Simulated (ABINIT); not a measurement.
Set up this calculation in ABINIT 10.8.3 (patched build), as the native input.

* Task: equation of state
* Functional: PBE
* Potentials or basis: JTH PAW PBE v2.0
* Cutoff: 544 eV
* k mesh: 7 × 7 × 7
* Occupations: fermi-dirac, width 0.05 eV
* Spin: collinear spin, ferromagnetic start
* Starting moments: [0.0, 2.0] μB
* Fine-grid cutoff: 1088.46 eV
* Exchange and correlation inside the PAW spheres: full angular mesh (pawxcdev 0, this build's default; the released program takes 1)

The system is PrAu.

```
Au Pr
1.0
     3.68000    0.00000    0.00000
     0.00000    3.68000    0.00000
     0.00000    0.00000    3.68000
Au Pr
1 1
Direct
  0.00000 0.00000 0.00000
  0.50000 0.50000 0.50000
```

One way to write it, as run:

run.abi

```
ndtset 7
getwfk -1
scalecart1 3*0.9795861087
scalecart2 3*0.9864848297
scalecart3 3*0.9932883884
scalecart4 3*1.0000000000
scalecart5 3*1.0066227096
scalecart6 3*1.0131594038
scalecart7 3*1.0196128224

pp_dirpath "./"
pseudos "Au.GGA_PBE-JTH.xml, Pr.GGA_PBE-JTH.xml"

acell 6.9541921386 6.9541921386 6.9541921386
rprim
     1.0000000000     0.0000000000     0.0000000000
     0.0000000000     1.0000000000     0.0000000000
     0.0000000000     0.0000000000     1.0000000000
ntypat 2
znucl 79 59
natom 2
typat 1 2
xred
     0.0000000000     0.0000000000     0.0000000000
     0.5000000000     0.5000000000     0.5000000000

ecut 20.0
pawecutdg 40.0

kptopt 1
ngkpt 7 7 7
nshiftk 1
shiftk 0.0 0.0 0.0

ixc 11

nband 20
occopt 3
tsmear 0.00183747

nsppol 2
spinat
     0.0000000000     0.0000000000     0.0000000000
     0.0000000000     0.0000000000     2.0000000000

nstep 100
tolvrs 1.0e-9

iomode 3
prtwf 1
prtden 0
prteig 0
prtebands 0
enunit 2
```

Potentials or basis: JTH PAW PBE v2.0.

The run is started by

```bash
$ abinit run.abi > log 2>&1
```

Results of the run:

The equilibrium volume is 25.58 Å³/atom and the bulk modulus is 61 GPa. The pressure derivative of the bulk modulus is 4.7 (rough: it moves with the points fitted).

Caveat: pressures at fixed basis lie under the slope of the energies; the magnetic or orbital state may not be the lowest; without U or exact exchange the f levels are misplaced, which can shift volumes.

It took 10 min on 1 thread of Intel(R) Xeon(R) Processor @ 2.70GHz (shared host), peak memory 0.22 GiB.
